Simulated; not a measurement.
# SnO2: B on a O site, part 2 of 3

What does B on a O site do to the electrons of SnO2 (Pnnm host)? The defect is relaxed in a supercell and its densities are compared with the perfect crystal's.

DFT PBE, scalar-relativistic, plane waves, PAW.

**4. The neutral defect**

Contents of input.yaml:

```yaml
crystal:
  lattice:
    - [-4.788004, -4.866582, 3.240898]
    - [-4.788004, 4.866582, 3.240898]
    - [-9.576008, 0.0, -6.481796]
  atoms:
    - { symbol: Sn, position: [0.73627235, 0.2574206203, 0.740559175], spin: 0.2 }
    - { symbol: Sn, position: [-0.0006123811, 0.5010261913, 0.498157614] }
    - { symbol: Sn, position: [0.2510246673, 0.7495978898, 0.7489345754] }
    - { symbol: Sn, position: [0.2521127689, 0.7479298215, 0.2540953671] }
    - { symbol: Sn, position: [0.4903737336, 0.0033931868, -0.0014032005], spin: 0.2 }
    - { symbol: Sn, position: [0.4996287989, -0.0005296763, 0.4994832499] }
    - { symbol: Sn, position: [0.7507097606, 0.2475490114, 0.2507489064] }
    - { symbol: Sn, position: [0.0023170022, 0.4982225987, 1.96221e-05] }
    - { symbol: Sn, position: [0.0177872324, -0.0056768119, 0.0043556162], spin: 0.2 }
    - { symbol: Sn, position: [0.242650333, 0.2525125825, 0.7459026204] }
    - { symbol: Sn, position: [0.4973451746, 0.5033353459, 0.0012879573] }
    - { symbol: Sn, position: [0.4970825614, 0.5007678588, 0.4978766431] }
    - { symbol: Sn, position: [0.7489184076, 0.7491191363, 0.2498814626] }
    - { symbol: Sn, position: [0.7503355541, 0.7470755058, 0.7490496029] }
    - { symbol: Sn, position: [-3.19701e-05, -0.0009588877, 0.4999891123] }
    - { symbol: Sn, position: [0.2488291558, 0.2512864861, 0.2512869841] }
    - { symbol: B, position: [0.7784852468, 0.0846659675, 0.9310475472], spin: 0.27 }
    - { symbol: O, position: [0.0125677077, 0.3345540427, 0.6719119506] }
    - { symbol: O, position: [0.2684072532, 0.587654003, 0.9255363448] }
    - { symbol: O, position: [0.2667031013, 0.5803681379, 0.4263349413] }
    - { symbol: O, position: [0.5160307488, 0.8299602088, 0.1768046002] }
    - { symbol: O, position: [0.5212994647, 0.827486105, 0.6724616055] }
    - { symbol: O, position: [0.767015704, 0.0826605057, 0.4276253421] }
    - { symbol: O, position: [0.0183694776, 0.3282025958, 0.1755498444] }
    - { symbol: O, position: [0.8304910568, 0.0162622441, 0.6759721903] }
    - { symbol: O, position: [0.0796802174, 0.2682232992, 0.4252661797] }
    - { symbol: O, position: [0.3294478496, 0.5201532665, 0.6724821451] }
    - { symbol: O, position: [0.3311529919, 0.519726159, 0.1766382542] }
    - { symbol: O, position: [0.5834906085, 0.7682876347, 0.9239801417] }
    - { symbol: O, position: [0.580010949, 0.7677208085, 0.4244002531] }
    - { symbol: O, position: [0.8369239468, 0.0123092312, 0.1830916054] }
    - { symbol: O, position: [0.0964826679, 0.272482182, 0.9244649684] }
    - { symbol: O, position: [0.664990826, 0.4807961576, 0.8256172061] }
    - { symbol: O, position: [0.9192839688, 0.7307777934, 0.5746429316] }
    - { symbol: O, position: [0.1797575979, 0.9791331534, 0.8223961248] }
    - { symbol: O, position: [0.1684400178, 0.9816003086, 0.3255750115] }
    - { symbol: O, position: [0.4128159477, 0.2363783344, 0.0754084833] }
    - { symbol: O, position: [0.4163849486, 0.2331907383, 0.5717880877] }
    - { symbol: O, position: [0.6670717725, 0.4807916594, 0.3235770177] }
    - { symbol: O, position: [0.9220907533, 0.7227265638, 0.0792368457] }
    - { symbol: O, position: [0.4714691826, 0.1712826599, 0.8187991168] }
    - { symbol: O, position: [0.7291884419, 0.4228460889, 0.5698168232] }
    - { symbol: O, position: [0.9805266247, 0.6702475867, 0.8255750679] }
    - { symbol: O, position: [0.9827261607, 0.6678470153, 0.3251236607] }
    - { symbol: O, position: [0.2358896157, 0.9131035556, 0.0781631159] }
    - { symbol: O, position: [0.2310209168, 0.9194065098, 0.5744061819] }
    - { symbol: O, position: [0.4815468637, 0.1678336834, 0.3244690389] }
    - { symbol: O, position: [0.7338325501, 0.4075019076, 0.0715342043] }
magnetization:
  spin_polarized: true
basis:
  ecutwfc: 420
  fft_grid_basis: typed
kpoints:
  mp_grid: { grid: [2, 2, 1] }
hamiltonian:
  xc: pbe
  pseudopotentials: { kind: paw }
scf:
  occupations: { method: gaussian, width: 0.05 }
output:
  forces: true
  stress: false
  eigenvalues: true
  bader: true
  write_density: true
  volumetric_format: npy
  populations: true
```

Launch:

```bash
dft run input.yaml --threads 4 --pin off --max-ram 10240MiB --backend cpu --events-out ev --progress --plain --runs-dir out
```

Standard output:

```text
Warning: RAYON_NUM_THREADS=4 ignored (pool sized by the plan → 4); use --threads N
Engine: dft, aarch64-unknown-linux-gnu
Pseudopotentials: kind: paw
Pseudopotential: Sn, paw, valence charge 14, recommended cutoff 420 eV (normal), Sn.paw
Pseudopotential: B, paw, valence charge 3, recommended cutoff 420 eV (normal), B.paw
Pseudopotential: O, paw, valence charge 6, recommended cutoff 420 eV (normal), O.paw
Functional definition: PBE
  parameter kappa = 0.804
  parameter beta = 0.06672455060314922
  exchange = pbe_x(kappa = kappa, mu = beta*pi^2/3)
  correlation = pbe_c(beta = beta)
Crystal: 48 atoms, lattice volume = 604.135 Å³
Basis set: ecut = 420 eV, 11813 PW (Γ), exchange–correlation on 108×108×160 points (8 copies of the dense FFT grid, shifted against one another)
Bands: 255, of which v1, the nominal top of the filled ones, is band 207 counted from 1 (206 counted from 0)
Symmetry: 1 space group operations
Space group: P1 (ITA 1), of the structure as read, at distance tolerance 8.5e-5 Å
Magnetic group: BNS 1.1 (UNI 1), of the structure as read, at distance tolerance 8.5e-5 Å
k-points: 4
Non-local potential: Sn, projectors of the file, l = 0: 2, l = 1: 2, l = 2: 2, l = 3: 2
Non-local potential: B, projectors of the file, l = 0: 2, l = 1: 2, l = 2: 1
Non-local potential: O, projectors of the file, l = 0: 2, l = 1: 2, l = 2: 1
PAW form: soft (Blöchl's): semilocal exchange-correlation on the pseudo side does not see the compensation charge
PAW one-centre angular grid: Sn, 590 points (default); XC on 64 Gauss nodes
PAW one-centre angular grid: B, 110 points (default); XC on 64 Gauss nodes
PAW one-centre angular grid: O, 110 points (default); XC on 64 Gauss nodes
Initial density: superposition of atomic densities (chi_scale 0.1, normalization cell, long waves kept (reshape's long-wave potential 0.48 eV rms))
Starting moments: Σ|m| = 0.87 μB on 4 of 48 sites
Initial wavefunctions: pseudopotential atomic-orbital guess
Functional: x = pbe(κ = 0.804, μ = 0.2195149727645171), c = pbe(β = 0.06672455060314922)
SCF iter   1: F=—  HF=-114136.878860 eV  |F-HF|=—  |Δ(HF+E_count)|=         —  Δρ=4.26e-2 (↑4.02e-2 ↓4.26e-2)  dr2=4.49e1  dr2_m=8.91e-2  M=0.052 μB ∫|m|=0.175 μB  β_m=0.30  ethr=3.10e-3  ⟨swp⟩=5.0  Hψ=7371  notcnv=0  defer=214
preconditioner: auto → Kerker (q_TF=auto, 2.561 Å⁻¹)  [metal: Δε(μ)=0.031 eV  Ē_g=19.416 eV  σ=0.050 eV  W_gap=0.32  n_scr=170 (ndim 8)  ℏωp=30.7 eV  f_vac=0.000  D(μ)=13.62/eV (n_scr^D=80)]
spin=Collinear: Kerker preconditioning applied to the charge; magnetization (m = ρ↑ − ρ↓) channel mixes plain (no charge-response kernel on spin).
SCF iter   2: F=—  HF=-114131.830032 eV  |F-HF|=—  |Δ(HF+E_count)|=    5.05e0  Δρ=2.97e-2 (↑2.86e-2 ↓2.97e-2)  dr2=2.35e1  dr2_m=4.20e-2  M=0.260 μB ∫|m|=0.281 μB  β_m=0.30  ethr=3.10e-3  ⟨swp⟩=2.0  Hψ=2400  notcnv=0  defer=338
SCF iter   3: F=—  HF=-114127.492510 eV  |F-HF|=—  |Δ(HF+E_count)|=    4.34e0  Δρ=1.18e-2 (↑1.06e-2 ↓1.18e-2)  dr2=2.85e0  dr2_m=2.98e-2  M=0.501 μB ∫|m|=0.511 μB  β_m=0.30  ethr=3.10e-3  ⟨swp⟩=3.6  Hψ=3433  notcnv=0  defer=338
[... 8 lines left out ...]
spin-set hold released at iteration 10 (site moments contracting): the magnetisation degrees of freedom join the quasi-Newton model from the next iteration; the mixer history was flushed
[... 2 lines left out ...]
spin=Collinear: Resta preconditioning applied to the charge; magnetization (m = ρ↑ − ρ↓) channel mixes plain (no charge-response kernel on spin).
[... 5 lines left out ...]
SCF iter  17: F=—  HF=-114127.205790 eV  |F-HF|=—  |Δ(HF+E_count)|=   3.54e-7  Δρ=3.25e-6 (↑3.17e-6 ↓3.25e-6)  dr2=2.15e-7  dr2_m=5.17e-9  M=1.000 μB ∫|m|=1.086 μB  β_m=0.67  ethr=2.42e-10  ⟨swp⟩=2.0  Hψ=2652  notcnv=0  defer=333
SCF iter  18: F=—  HF=-114127.205790 eV  |F-HF|=—  |Δ(HF+E_count)|=   8.22e-8  Δρ=1.20e-6 (↑1.13e-6 ↓1.20e-6)  dr2=2.64e-8  dr2_m=5.99e-10  M=1.000 μB ∫|m|=1.086 μB  β_m=0.70  ethr=2.42e-11  ⟨swp⟩=15.5  Hψ=11892  notcnv=0
SCF iter  19: F=-114127.205790 eV  HF=-114127.205790 eV  |F-HF|=1.83e-9  |Δ(HF+E_count)|=   1.89e-8  Δρ=5.72e-7 (↑5.64e-7 ↓5.72e-7)  dr2=6.56e-9  dr2_m=7.35e-11  M=1.000 μB ∫|m|=1.086 μB  ethr=6.39e-12  ⟨swp⟩=3.0  Hψ=4488  notcnv=0
SCF 1 converged in 19 iterations: F = -114127.205790 eV  dr2 = 6.56e-9
SCF converged after 19 iterations
Magnetization: 1.0000 μB (207.0000 up, 206.0000 down)
Absolute magnetization: 1.0890 μB (∫|ρ↑−ρ↓|, with the PAW one-centre terms)
Spin contamination: 0.0034 ħ² per cell (⟨S²⟩ above its minimum at these occupations)
Per-site moments (μB) at R_I (Å): [(0.02473708799830175, 0.8350225848349326), (0.000874454387926745, 0.8517292666042117), (-8.02420627310595e-5, 0.853343435029861), (0.000739511105397267, 0.8479590640554789), (0.016404449719459147, 0.8348012533850319), (-1.2679139907612508e-5, 0.860415821684296), (-7.81800994167543e-5, 0.8556502638836221), (1.64050938485632e-5, 0.8513633411762641), (-0.0005530423552485908, 0.822793959699391), (-0.0003074074421220488, 0.8503872227124112), (0.00034938684714948146, 0.8582024103913518), (-8.365398244185882e-5, 0.8509918333360047), (-0.00019078959485580594, 0.8534735052947525), (0.0007253907294378483, 0.858964608658907), (0.0005502185639013624, 0.8593354044575147), (0.0002759232612916452, 0.8579769815617801), (0.2729654472758368, 0.8824502402429713), (0.04527772806833029, 0.8517292666042117), (0.001983869961060672, 0.8588346977786223), (0.004286585971527997, 0.8479590640554789), (0.03626105201429955, 0.8508399257908025), (0.003060710706305258, 0.8605838079022892), (0.007359094210826837, 0.860415821684296), (0.0034770151183285054, 0.859205510396831), (0.04105879287991236, 0.8624619181023602), (0.0007091301288837624, 0.8579769815617801), (0.0010796826027928128, 0.8606787813952349), (0.0025945550532381484, 0.8599337797059292), (0.025463392725482807, 0.8582024103913518), (0.001131059764273828, 0.8592291960030402), (0.026315783982082227, 0.8534735052947525), (0.00682093018079687, 0.8513633411762641), (0.04770634135969062, 0.8607932010498903), (0.005617477575836824, 0.858964608658907), (0.006126316990154392, 0.853343435029861), (0.0011145101332358034, 0.8593354044575147), (0.02694448507212887, 0.8587849864755093), (0.0014756984135466272, 0.8586838792056932), (0.0014038997484502578, 0.8619810135189673), (0.01715327012363477, 0.8555871261378345), (0.04253397290257879, 0.8503872227124112), (-0.0006797186710680061, 0.8350225848349326), (-0.00016031320110304124, 0.8637765646544417), (0.0014768700619379696, 0.851746988604547), (-0.0002806322414824869, 0.822793959699391), (0.00039227616197270136, 0.8606231184622197), (-8.396400840248434e-5, 0.8620240951372342), (-0.0011677491806247951, 0.8679785940632853)]
Free energy (F): -114127.205790 eV
Harris-Foulkes:  -114127.205790 eV  (|F-HF|=1.83e-9)
Internal energy: -114127.205790 eV  (E = F + TS)
E sigma→0 (E₀):  -114127.205790 eV
Fermi energy:    9.672559 eV
--- Per-component energies (eV) ---
  E_band       = -1201.386055
  E_kinetic    = 8500.833526
  E_local      = -23710.838935  (includes V_loc(G=0)·N_el)
  E_nonlocal   = 1036.894409
  E_hartree    = 12242.267611
  E_xc         = -8387.520532
  E_vxc        = -4440.887451  (∫ρ·V_xc dr)
  E_paw        = -71341.804553  (= ΣΔE_a)
  E_vpaw       = -7071.997268  (= ΣTr[D̂ρ^β])
  E_aug_tail   = 0.076422  (compensation charges beyond the density's cutoff)
  E_ewald      = -32467.113737
  E_smearing   = -0.000000  (= −TS)
  E_closure    = -0.000000  (closes the sum)
  Σ components = -114127.205790   (vs F -114127.205790, Δ=0.00e0)
--- Forces (eV/Å), atoms counted from 1 ---
  atom   1  Sn    -0.04930658     0.02365759    -0.04815140
  atom   2  Sn    -0.00197817     0.01229737     0.01825300
  atom   3  Sn    -0.01173814     0.00519515    -0.00450917
  atom   4  Sn    -0.03512262    -0.03377045    -0.02728601
  atom   5  Sn    -0.03772441    -0.01077989     0.02216233
  atom   6  Sn     0.00981064    -0.00589048    -0.00299424
  atom   7  Sn     0.01542644     0.00955674     0.02042682
  atom   8  Sn     0.00484726     0.01816388    -0.02036872
  atom   9  Sn     0.04188547     0.04703038     0.01893117
  atom  10  Sn    -0.00752893    -0.00443244    -0.01679565
  atom  11  Sn    -0.00339104    -0.01282872    -0.01432904
  atom  12  Sn     0.01187961     0.02077714     0.01090134
  atom  13  Sn     0.02462118     0.00165489     0.02138506
  atom  14  Sn     0.01399638    -0.00697642    -0.01551231
  atom  15  Sn     0.00453022    -0.02268224     0.01013841
  atom  16  Sn     0.01065027    -0.00571930     0.00933471
  atom  17  B      0.00596324    -0.02143036     0.01039301
  atom  18  O     -0.01215567    -0.02336331     0.00639002
  atom  19  O     -0.00082010    -0.00301655     0.01463206
  atom  20  O     -0.00619626    -0.01554623     0.00149272
  atom  21  O     -0.00726562    -0.01061398     0.00554607
  atom  22  O      0.01326601    -0.00312209     0.00566399
  atom  23  O     -0.00471257    -0.00276500    -0.00753123
  atom  24  O      0.00192209    -0.01460785    -0.00907755
  atom  25  O      0.01911311    -0.00254467     0.02857659
  atom  26  O     -0.00374438     0.00342590    -0.00377457
  atom  27  O     -0.00733409     0.01090053     0.00088720
  atom  28  O      0.00671847    -0.00279493    -0.01293968
  atom  29  O     -0.00098022     0.00632057     0.00253795
  atom  30  O      0.00460182     0.01491224     0.00392722
  atom  31  O     -0.01132565     0.02508169    -0.00974498
  atom  32  O      0.01730755     0.00476878    -0.01487175
  atom  33  O      0.00576630    -0.00103282     0.01555872
  atom  34  O      0.00130664    -0.00801606     0.00205365
  atom  35  O     -0.00589528     0.00424588     0.01749472
  atom  36  O      0.00642607    -0.01408642     0.00107270
  atom  37  O      0.01000167    -0.02556381     0.00163044
  atom  38  O     -0.00699999    -0.01068345    -0.00116523
  atom  39  O     -0.01195155     0.00538756    -0.01018851
  atom  40  O     -0.01017915    -0.00441135    -0.02503990
  atom  41  O     -0.01147529    -0.01314040     0.01723250
  atom  42  O     -0.00756936    -0.00785832    -0.02463175
  atom  43  O      0.00340271     0.01389515     0.01001004
  atom  44  O     -0.00416736     0.00108320    -0.00982592
  atom  45  O      0.02649813     0.04114628     0.00499251
  atom  46  O      0.00240170     0.00940164     0.00107947
  atom  47  O     -0.00618817     0.00521332    -0.00774412
  atom  48  O      0.00340980     0.00355271     0.00377817
  max |Σ_I F_I| component: 8.91e-6 eV/Å
--- Band table (eV; the first three rows and the last of 8) ---
[... 4 lines left out ...]
--- Löwdin populations: 48 sites ---
  site symbol       q [e]    m [muB]
     0     Sn     12.3830     0.0598
     1     Sn     12.2714     0.0015
     2     Sn     12.2837    -0.0005
     3     Sn     12.2699     0.0011
     4     Sn     12.4055     0.0364
     5     Sn     12.2811    -0.0003
     6     Sn     12.2846    -0.0010
     7     Sn     12.2877    -0.0005
     8     Sn     12.4221    -0.0090
     9     Sn     12.2837    -0.0027
    10     Sn     12.2874    -0.0009
    11     Sn     12.2741    -0.0003
    12     Sn     12.2802    -0.0020
    13     Sn     12.2848    -0.0003
    14     Sn     12.2813    -0.0002
    15     Sn     12.2820    -0.0002
    16      B      3.4280     0.5040
    17      O      6.7927     0.0511
    18      O      6.7982     0.0021
    19      O      6.7992     0.0045
    20      O      6.7989     0.0410
    21      O      6.7975     0.0033
    22      O      6.7957     0.0076
    23      O      6.7972     0.0037
    24      O      6.7875     0.0459
    25      O      6.7973     0.0009
    26      O      6.8004     0.0012
    27      O      6.7970     0.0028
    28      O      6.7911     0.0285
    29      O      6.7988     0.0013
    30      O      6.7947     0.0299
    31      O      6.8024     0.0079
    32      O      6.7870     0.0535
    33      O      6.7966     0.0060
    34      O      6.8021     0.0071
    35      O      6.7979     0.0012
    36      O      6.7921     0.0305
    37      O      6.8004     0.0016
    38      O      6.7978     0.0015
    39      O      6.7952     0.0196
    40      O      6.7924     0.0479
    41      O      6.7891    -0.0001
    42      O      6.7993    -0.0001
    43      O      6.7974     0.0016
    44      O      6.7777    -0.0000
    45      O      6.7981     0.0005
    46      O      6.7970    -0.0000
    47      O      6.7922    -0.0012
  spilling = 0.004960 (of n_electrons = 413.000000)
--- Bader charges: 48 sites ---
  site symbol  charge [e]  shift [e]    m [muB]
     0     Sn      2.2221     0.0110     0.0963
     1     Sn      2.4798     0.0143     0.0023
     2     Sn      2.4684     0.0138    -0.0003
     3     Sn      2.4822     0.0145     0.0019
     4     Sn      2.1725     0.0101     0.0646
     5     Sn      2.4699     0.0138    -0.0001
     6     Sn      2.4662     0.0136    -0.0004
     7     Sn      2.4640     0.0135     0.0000
     8     Sn      2.1516     0.0111     0.0006
     9     Sn      2.4667     0.0141    -0.0009
    10     Sn      2.4603     0.0136     0.0007
    11     Sn      2.4797     0.0143    -0.0003
    12     Sn      2.4715     0.0138    -0.0007
    13     Sn      2.4640     0.0139     0.0015
    14     Sn      2.4680     0.0138     0.0010
    15     Sn      2.4676     0.0138     0.0005
    16      B     -0.3695     0.0017     0.4486
    17      O     -1.2288     0.0066     0.0499
    18      O     -1.2379     0.0069     0.0021
    19      O     -1.2436     0.0076     0.0046
    20      O     -1.2341     0.0064     0.0399
    21      O     -1.2360     0.0069     0.0032
    22      O     -1.2340     0.0069     0.0074
    23      O     -1.2364     0.0069     0.0037
    24      O     -1.2242     0.0064     0.0433
    25      O     -1.2371     0.0070     0.0007
    26      O     -1.2408     0.0069     0.0012
    27      O     -1.2367     0.0070     0.0028
    28      O     -1.2274     0.0065     0.0271
    29      O     -1.2385     0.0070     0.0012
    30      O     -1.2320     0.0063     0.0288
    31      O     -1.2418     0.0064     0.0080
    32      O     -1.2233     0.0063     0.0509
    33      O     -1.2360     0.0070     0.0059
    34      O     -1.2416     0.0065     0.0072
    35      O     -1.2376     0.0070     0.0011
    36      O     -1.2282     0.0065     0.0287
    37      O     -1.2410     0.0069     0.0015
    38      O     -1.2371     0.0069     0.0015
    39      O     -1.2328     0.0062     0.0191
    40      O     -1.2210     0.0065     0.0461
    41      O     -1.2376     0.0078    -0.0007
    42      O     -1.2400     0.0065    -0.0004
    43      O     -1.2355     0.0068     0.0015
    44      O     -1.2354     0.0091    -0.0003
    45      O     -1.2377     0.0069     0.0004
    46      O     -1.2362     0.0069    -0.0002
    47      O     -1.2347     0.0060    -0.0014
  estimated error of the sums over rays = 6.1e-4 e
```

Run time: 2.3 min. Hardware: 4 threads of Arm Neoverse V2, shared host; peak memory 3.2 GiB.

Spin density, up less down.

Spin density, up less down in a lattice plane of the grid's cell (edges 7.56 and 11.56 Å, at 0.767 of the third edge), which holds Sn and B and O.

Ten even steps from ' ' (-2.40 × 10⁻³ e/Å³) to '@' (192.03 × 10⁻³ e/Å³):
```
++##..                        ..
  ::@@++..                      
  ::**##::                      
    ::::..                      
                                
  ..                            
                                
                                
                                
                                
                                
                                
                                
                                
                                
                                
                                
                                
....                          ..
****..                        ::
```
Columns run along the first of these edges and rows up along the second, over one cell in 16 and 20 even steps from the bottom left corner. Atoms in the plane (fractional): Sn at (0.25, 0.25), Sn at (0.75, 0.25), Sn at (0.75, 0.75), B at (0.08, 0.93), O at (0.08, 0.43).

*What does the spin density show?*

- The supercell carries 1.0 μB.
- The unpaired spin is localised: about 85 % lies on the atoms within 3.2 Å of the site, which are 25 % of all atoms; mostly on the B atom at the site (45 %), one Sn atom 2.2 Å from the site (under 10 %), one O atom 3.3 Å from the site (under 10 %) and one O atom 2.9 Å from the site (under 10 %).

Density of the defect cell less that of the perfect one in a lattice plane of the grid's cell (edges 7.56 and 11.56 Å, at 0.767 of the third edge), which holds Sn and B and O.

Values in e/Å³, 12 rows by 8 columns:
```
-0.80 -4.96 -0.02  0.01  0.00  0.00 -0.01  0.00
-0.01 -0.08 -0.09  0.02  0.07  0.00 -0.03  0.00
 0.02 -0.11 -3.17 -0.04 -0.01  0.08 -0.11 -0.05
 0.58  0.08  0.35  0.06  0.00  0.00  0.04  0.01
 0.01  0.01 -0.02 -0.90  0.16  0.00 -0.05 -0.01
 0.04 -0.01  0.00 -0.01  0.11  0.00 -0.01  0.00
 0.20 -0.36 -0.01  0.00  0.00  0.00 -0.02  0.00
 0.01  0.00  0.00  0.05  0.09  0.00 -0.02  0.00
 0.18  0.07  0.05 -0.03  0.02  0.02 -0.16  0.00
-0.20 -0.06 -0.01 -0.03 -0.01  0.01  0.00 -0.01
 0.00 -0.01  0.02  0.15 -0.13 -0.01 -0.08 -0.01
-0.05 -0.12  0.01  0.06 -0.01  0.00 -0.01  0.01
```
Columns run along the first of these edges and rows up along the second, over one cell in 8 and 12 even steps from the bottom left corner. Atoms in the plane (fractional): Sn at (0.25, 0.25), Sn at (0.75, 0.25), Sn at (0.75, 0.75), B at (0.08, 0.93), O at (0.08, 0.43).

(Part 2 of 3 ends here.)
